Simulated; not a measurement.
# NiPS3: a series of runs

Aim: follow a series of runs on NiPS3 and read the state that each reaches.

Computed with an electronic-structure code (DFT PBEsol+U, scalar-relativistic, plane waves, PAW, unless a step's input says otherwise).

**Experimental background.**

NiPS₃: measured structure, magnetism and excitations

Q: What is known of the crystal structure?
A: The values concern bulk crystals of the layered monoclinic phase, C2/m. Synchrotron X-ray diffraction at room temperature and 0.7 GPa, in a diamond anvil cell under quasi-uniaxial pressure, gives a = 5.800 ± 0.001 Å, b = 10.057 ± 0.001 Å, c = 6.605 ± 0.002 Å and β = 106.99 ± 0.02° [3]. A crystal with stacking faults, studied at 293 K, has a cell volume of 370.80 ± 0.08 Å³ and a P–P bond of 2.153 Å [4]. The compressed cell is about 0.6% smaller than this, the direction expected from pressure. Cross-section electron microscopy puts the layers 6.357 Å apart [8].

Q: How does it order magnetically?
A: It is an antiferromagnet. The Néel temperature is 156 ± 2 K from magnetometry and 155.4 ± 0.8 K from the ³¹P NMR linewidth [4]. Magnetometry places the ordered moments in the ab plane [6]. The internal field at the phosphorus site is 0.0105 T at 150 K, found by matching simulated spectra to the measured ones, and extrapolates to 0.027 T at 0 K [4].

Q: What are the exchange and anisotropy parameters?
A: They come from linear spin-wave fits to neutron scattering at 5 K. For H = Σ J_ij S_i·S_j with S = 1 and negative J ferromagnetic, the third-neighbour J₃ = 13.9 ± 0.4 meV dominates; J₂ = 0.2 ± 0.3 meV is zero within its error, and the interlayer coupling is −0.38 ± 0.05 meV [2]. The nearest-neighbour values are −2.7 ± 0.4 meV for bonds with a component along a and −2.0 ± 0.4 meV for bonds along b [2]. Their difference is weakly determined, since the data superpose cuts rotated in the plane. A separate fit gives single-ion terms of 0.21 ± 0.08 meV along c* (planar) and −0.010 ± 0.009 meV along a (uniaxial) [1].

Q: Which electronic excitations are seen?
A: Resonant inelastic X-ray scattering at 40 K shows Ni dd excitations centred near 1.0, 1.1 and 1.7 eV, and a sharp exciton at 1.47 eV, assigned mainly Hund's character [7]. Earlier optical work, quoted there, puts the zone-centre exciton at 1.475 eV, within 1 meV, and finds further absorption peaks at 2.2, 3.5 and 4.6 eV [7]. The dd peaks and the exciton are local excitations that leave no separate free electron and hole, so none of them measures the band gap. In X-ray absorption by fluorescence yield, double-peak features lie at 854.4 eV (L₃) and 871.0 eV (L₂), with L₃ satellites at 855.8 and 857.2 eV [5].

Q: When does it become metallic?
A: In one crystal squeezed quasi-uniaxially, perpendicular to the layers, the transition is put at 35 GPa, defined by metallic resistance at all temperatures measured [3]. Diffraction already shows different structures at 24 and 28 GPa [3], so the metal probably does not have the low-pressure C2/m structure described above.

Sources

[1] "The magnetic dynamics of NiPS$_3$" (2022, arXiv:2207.07448)
[2] "Spin wave Hamiltonian and anomalous scattering in NiPS$_3$" (2023, arXiv:2302.07242)
[3] "Pressure-induced insulator-metal transition in two-dimensional Mott insulator NiPS3" (2021, arXiv:2108.11685)
[4] "Quasi-2D magnetic correlations in Ni$_2$P$_2$S$_6$ probed by ${}^{31}$P NMR" (2020, arXiv:2004.05403)
[5] "Spectral evidence for NiPS3 as a Mott-Hubbard insulator" (2024, arXiv:2407.01881)
[6] "Tuning magnetic and transport properties in quasi-2D (Mn$_{1-x}$Ni$_x$)$_2$P$_2$S$_6$ single crystals" (2021, arXiv:2104.11579)
[7] "Magnetically propagating Hund's exciton in van der Waals antiferromagnet NiPS3" (2024, arXiv:2404.10827)
[8] "Correlations in the Electronic Structure of van der Waals NiPS$_3$ Crystals: An X-Ray Absorption and Resonant Photoelectron Spectroscopy Study" (2021, arXiv:2112.13732)

The runs below aren't set against these values.

### Step 1. The system as given

Symmetry: C2/m, No. 12, monoclinic system. Conventional cell: a = 5.798 Å, b = 10.038 Å, c = 6.600 Å, α = 90.00°, β = 106.92°, γ = 90.00°. Around Ni (site symmetry 2) lie 6 S at 2.44 Å. P (site symmetry m) has 3 S at 2.03 to 2.04 Å and 1 P at 2.16 Å as nearest neighbours. S (site symmetry 1) has 1 P at 2.03 Å and 2 Ni at 2.44 Å as nearest neighbours. Around S (site symmetry m) lie 1 P at 2.04 Å and 2 Ni at 2.44 Å.

As a file:

```cif
data_structure
_symmetry_space_group_name_H-M 'P 1'
_symmetry_Int_Tables_number 1
_cell_length_a 5.7985
_cell_length_b 10.0382
_cell_length_c 6.5999
_cell_angle_alpha 90.000
_cell_angle_beta 106.919
_cell_angle_gamma 90.000
_cell_volume 367.53
loop_
_atom_site_label
_atom_site_type_symbol
_atom_site_fract_x
_atom_site_fract_y
_atom_site_fract_z
_atom_site_occupancy
Ni1 Ni 0.00000 0.66660 0.00000 1
Ni2 Ni 0.50000 0.16659 0.00000 1
Ni3 Ni 0.00000 0.33341 0.00000 1
Ni4 Ni 0.50000 0.83340 0.00000 1
P1 P 0.05775 0.00000 0.17113 1
P2 P 0.55775 0.50000 0.17113 1
P3 P 0.44225 0.50000 0.82887 1
P4 P 0.94225 0.00000 0.82887 1
S1 S 0.25166 0.17128 0.24105 1
S2 S 0.75166 0.67128 0.24105 1
S3 S 0.24834 0.67128 0.75895 1
S4 S 0.74834 0.17128 0.75895 1
S5 S 0.26141 0.00000 0.75825 1
S6 S 0.76141 0.50000 0.75825 1
S7 S 0.23859 0.50000 0.24175 1
S8 S 0.73859 0.00000 0.24175 1
S9 S 0.25166 0.82872 0.24105 1
S10 S 0.75166 0.32872 0.24105 1
S11 S 0.24834 0.32872 0.75895 1
S12 S 0.74834 0.82872 0.75895 1
```

### Step 2. Ne

input.yaml reads:

```yaml
crystal:
  lattice:
    - [5.798482, 0.0, -0.000597]
    - [0.0, 10.038175, 0.0]
    - [-1.920038, 0.0, 6.314416]
  atoms:
    - { symbol: Ni, position: [0.0, 0.666595, 0.0], spin: 2.0 }
    - { symbol: Ni, position: [0.5, 0.166595, 0.0], spin: 2.0 }
    - { symbol: Ni, position: [0.0, 0.333405, 0.0], spin: -2.0 }
    - { symbol: Ni, position: [0.5, 0.833405, 0.0], spin: -2.0 }
    - { symbol: P, position: [0.057749, 0.0, 0.171129] }
    - { symbol: P, position: [0.557749, 0.5, 0.171129] }
    - { symbol: P, position: [0.442251, 0.5, 0.828871] }
    - { symbol: P, position: [0.942251, 0.0, 0.828871] }
    - { symbol: S, position: [0.251659, 0.171276, 0.241048] }
    - { symbol: S, position: [0.751659, 0.671276, 0.241048] }
    - { symbol: S, position: [0.248341, 0.671276, 0.758952] }
    - { symbol: S, position: [0.748341, 0.171276, 0.758952] }
    - { symbol: S, position: [0.26141, 0.0, 0.758252] }
    - { symbol: S, position: [0.76141, 0.5, 0.758252] }
    - { symbol: S, position: [0.23859, 0.5, 0.241748] }
    - { symbol: S, position: [0.73859, 0.0, 0.241748] }
    - { symbol: S, position: [0.251659, 0.828724, 0.241048] }
    - { symbol: S, position: [0.751659, 0.328724, 0.241048] }
    - { symbol: S, position: [0.248341, 0.328724, 0.758952] }
    - { symbol: S, position: [0.748341, 0.828724, 0.758952] }
magnetization:
  spin_polarized: true
scf:
  occupations: { method: gaussian, width: 0.02 }
output:
  forces: true
  stress: true
  populations: true
hamiltonian:
  hubbard: { sites: [{ species: Ni, l: d, u_eff: 4.0 }] }
  xc: pbesol
kpoints:
  mp_grid: { grid: [5, 3, 4] }
```

Launch:

```console
dft run input.yaml --threads 4 --pin off --max-ram 12288MiB --backend cpu --events-out ev --progress --plain --runs-dir out
```

Log (excerpt; [...] marks lines left out):

```text
Warning: RAYON_NUM_THREADS=4 ignored (pool sized by the plan → 4); use --threads N
Ni: projections on atomic orbitals take those of the free atom [Ne] 3s2 3p6 3d8 4s2, of charge +0.00 (hamiltonian.pseudopotentials.projection_atoms); the dataset's partial waves leave at most 1.6e-6 of an orbital's norm unspanned inside its sphere
P: projections on atomic orbitals take those of the free atom [Ne] 3s2 3p3, of charge +0.00 (hamiltonian.pseudopotentials.projection_atoms); the dataset's partial waves leave at most 1.0e-7 of an orbital's norm unspanned inside its sphere
S: projections on atomic orbitals take those of the free atom [Ne] 3s2 3p4, of charge +0.00 (hamiltonian.pseudopotentials.projection_atoms); the dataset's partial waves leave at most 1.6e-7 of an orbital's norm unspanned inside its sphere
[...]
Pseudopotentials: kind: paw
Pseudopotential: Ni, paw, valence charge 18, recommended cutoff 420 eV (normal), Ni.paw
Pseudopotential: P, paw, valence charge 5, recommended cutoff 420 eV (normal), P.paw
Pseudopotential: S, paw, valence charge 6, recommended cutoff 420 eV (normal), S.paw
Functional definition: PBEsol
[...]
Crystal: 20 atoms, lattice volume = 367.527 Å³
Basis set: ecut = 420 eV, 7179 PW (Γ), exchange–correlation on 80×144×90 points (8 copies of the dense FFT grid, shifted against one another)
Bands: 106, of which v1, the nominal top of the filled ones, is band 82 counted from 1 (81 counted from 0)
Symmetry: 4 space group operations
Space group: C2 (ITA 5), of the structure as read, at distance tolerance 7.2e-5 Å
[...]
WARN: an SCF from antiferromagnetic starting moments (-2.00, 2.00, 2.00, -2.00, 0.00, 0.00, 0.00, 0.00, 0.00, 0.00, 0.00, 0.00, 0.00, 0.00, 0.00, 0.00, 0.00, 0.00, 0.00, 0.00 Bohr magnetons, atom by atom) was not made, by what the run has read of turns of its moments that order reads [...]
Spin contamination: 3.7891 ħ² per cell (⟨S²⟩ above its minimum at these occupations)
[...]
Free energy (F): -36799.192096 eV
[...]
E sigma→0 (E₀):  -36799.192096 eV
Fermi energy:    7.574509 eV
[...]
--- Forces (eV/Å), atoms counted from 1 ---
  atom   1  Ni    -0.00000000     0.01509636    -0.00000000
  atom   2  Ni    -0.00000000     0.01509636    -0.00000000
  atom   3  Ni     0.00000000    -0.01509653     0.00000000
  atom   4  Ni     0.00000000    -0.01509653     0.00000000
  atom   5  P      0.00048489    -0.00000011    -0.06518964
  atom   6  P      0.00048489    -0.00000011    -0.06518964
  atom   7  P     -0.00048489    -0.00000011     0.06518964
  atom   8  P     -0.00048489    -0.00000011     0.06518964
[...]
--- Stress (GPa, compression-positive) ---
       -0.102869      -0.000000       0.000670
       -0.000000      -0.055153      -0.000000
        0.000642      -0.000000       0.431340
  P = ⅓ Tr σ = 0.0911 GPa (0.911 kbar)
--- Band table (eV; the first three rows and the last of 44) ---
[...]
Occupation matrices written to <dir>
--- Löwdin populations: 20 sites ---
  site symbol       q [e]    m [muB]
     0     Ni     17.1959     1.3014
     1     Ni     17.1959     1.3014
     2     Ni     17.1959    -1.3014
     3     Ni     17.1959    -1.3014
     4      P      4.2604     0.0000
     5      P      4.2604     0.0000
     6      P      4.2604     0.0000
     7      P      4.2604     0.0000
     8      S      6.3321    -0.0010
     9      S      6.3321    -0.0010
    10      S      6.3321    -0.0010
    11      S      6.3321    -0.0010
    12      S      6.3470    -0.0000
    13      S      6.3470    -0.0000
    14      S      6.3470    -0.0000
    15      S      6.3470    -0.0000
    16      S      6.3321     0.0010
    17      S      6.3321     0.0010
    18      S      6.3321     0.0010
    19      S      6.3321     0.0010
  spilling = 0.012988 (of n_electrons = 164.000000)
```

Caution: the run may have ended on a state that is not the lowest.

Run time: 65 s. Hardware: 4 threads of Intel Xeon Platinum 8375C at 2.90GHz (Ice Lake), shared host; peak memory 2.2 GiB.

### Step 3. R2

input.yaml reads:

```yaml
crystal:
  lattice:
    - [5.798482, -10.038175, -0.000597]
    - [2.899241, 5.0190875, -0.0002985]
    - [-1.920038, 0.0, 6.314416]
  atoms:
    - { symbol: Ni, position: [0.1667025, 0.666595, 0.0], spin: 2.0 }
    - { symbol: Ni, position: [0.6667025, 0.666595, 0.0], spin: -2.0 }
    - { symbol: Ni, position: [0.3332975, 0.333405, 0.0], spin: -2.0 }
    - { symbol: Ni, position: [0.8332975, 0.333405, 0.0], spin: 2.0 }
    - { symbol: P, position: [0.0288745, 0.057749, 0.171129] }
    - { symbol: P, position: [0.5288745, 0.057749, 0.171129] }
    - { symbol: P, position: [0.4711255, 0.942251, 0.828871] }
    - { symbol: P, position: [0.9711255, 0.942251, 0.828871] }
    - { symbol: S, position: [0.0401915, 0.422935, 0.241048] }
    - { symbol: S, position: [0.5401915, 0.422935, 0.241048] }
    - { symbol: S, position: [0.2885325, 0.919617, 0.758952] }
    - { symbol: S, position: [0.7885325, 0.919617, 0.758952] }
    - { symbol: S, position: [0.130705, 0.26141, 0.758252] }
    - { symbol: S, position: [0.630705, 0.26141, 0.758252] }
    - { symbol: S, position: [0.369295, 0.73859, 0.241748] }
    - { symbol: S, position: [0.869295, 0.73859, 0.241748] }
    - { symbol: S, position: [0.2114675, 0.080383, 0.241048] }
    - { symbol: S, position: [0.7114675, 0.080383, 0.241048] }
    - { symbol: S, position: [0.4598085, 0.577065, 0.758952] }
    - { symbol: S, position: [0.9598085, 0.577065, 0.758952] }
magnetization:
  spin_polarized: true
scf:
  occupations: { method: gaussian, width: 0.02 }
output:
  forces: true
  stress: true
  populations: true
hamiltonian:
  hubbard: { sites: [{ species: Ni, l: d, u_eff: 4.0 }] }
  xc: pbesol
kpoints:
  mp_grid: { grid: [3, 5, 4] }
```

Launch:

```console
dft run input.yaml --threads 4 --pin off --max-ram 12288MiB --backend cpu --events-out ev --progress --plain --runs-dir out
```

Log (excerpt; [...] marks lines left out):

```text
Warning: RAYON_NUM_THREADS=4 ignored (pool sized by the plan → 4); use --threads N
Ni: projections on atomic orbitals take those of the free atom [Ne] 3s2 3p6 3d8 4s2, of charge +0.00 (hamiltonian.pseudopotentials.projection_atoms); the dataset's partial waves leave at most 1.6e-6 of an orbital's norm unspanned inside its sphere
P: projections on atomic orbitals take those of the free atom [Ne] 3s2 3p3, of charge +0.00 (hamiltonian.pseudopotentials.projection_atoms); the dataset's partial waves leave at most 1.0e-7 of an orbital's norm unspanned inside its sphere
S: projections on atomic orbitals take those of the free atom [Ne] 3s2 3p4, of charge +0.00 (hamiltonian.pseudopotentials.projection_atoms); the dataset's partial waves leave at most 1.6e-7 of an orbital's norm unspanned inside its sphere
[...]
[... 3 set-up lines as earlier in the session ...]
[...]
WARN: an SCF from antiferromagnetic starting moments (-2.00, 2.00, -2.00, 2.00, 0.00, 0.00, 0.00, 0.00, 0.00, 0.00, 0.00, 0.00, 0.00, 0.00, 0.00, 0.00, 0.00, 0.00, 0.00, 0.00 Bohr magnetons, atom by atom) was not made, by what the run has read of turns of its moments that order reads [...]
  atom   8  P     -0.00651607     0.00452157     0.17644655
[...]
--- Stress (GPa, compression-positive) ---
        0.502610       0.011277      -0.023065
        0.011271       0.544435      -0.003377
       -0.023048      -0.003361       0.636820
  P = ⅓ Tr σ = 0.5613 GPa (5.613 kbar)
--- Band table (eV; the first three rows and the last of 62) ---
[...]
Occupation matrices written to <dir>
--- Löwdin populations: 20 sites ---
  site symbol       q [e]    m [muB]
     0     Ni     17.1760     1.3387
     1     Ni     17.1760    -1.3387
     2     Ni     17.1760    -1.3387
     3     Ni     17.1760     1.3387
     4      P      4.2553     0.0067
     5      P      4.2553    -0.0067
     6      P      4.2553    -0.0067
     7      P      4.2553     0.0067
     8      S      6.3398     0.1958
     9      S      6.3398    -0.1958
    10      S      6.3418     0.0009
    11      S      6.3418    -0.0009
    12      S      6.3569    -0.0011
    13      S      6.3569     0.0011
    14      S      6.3569     0.0011
    15      S      6.3569    -0.0011
    16      S      6.3418    -0.0009
    17      S      6.3418     0.0009
    18      S      6.3398    -0.1958
    19      S      6.3398     0.1958
  spilling = 0.012932 (of n_electrons = 164.000000)
```

Caution: the run may have ended on a state that is not the lowest.

Wall time 41 s (4 threads of Intel Xeon Platinum 8375C at 2.90GHz (Ice Lake), shared host); peak memory 2.7 GiB.

[end of part 1 of 2]
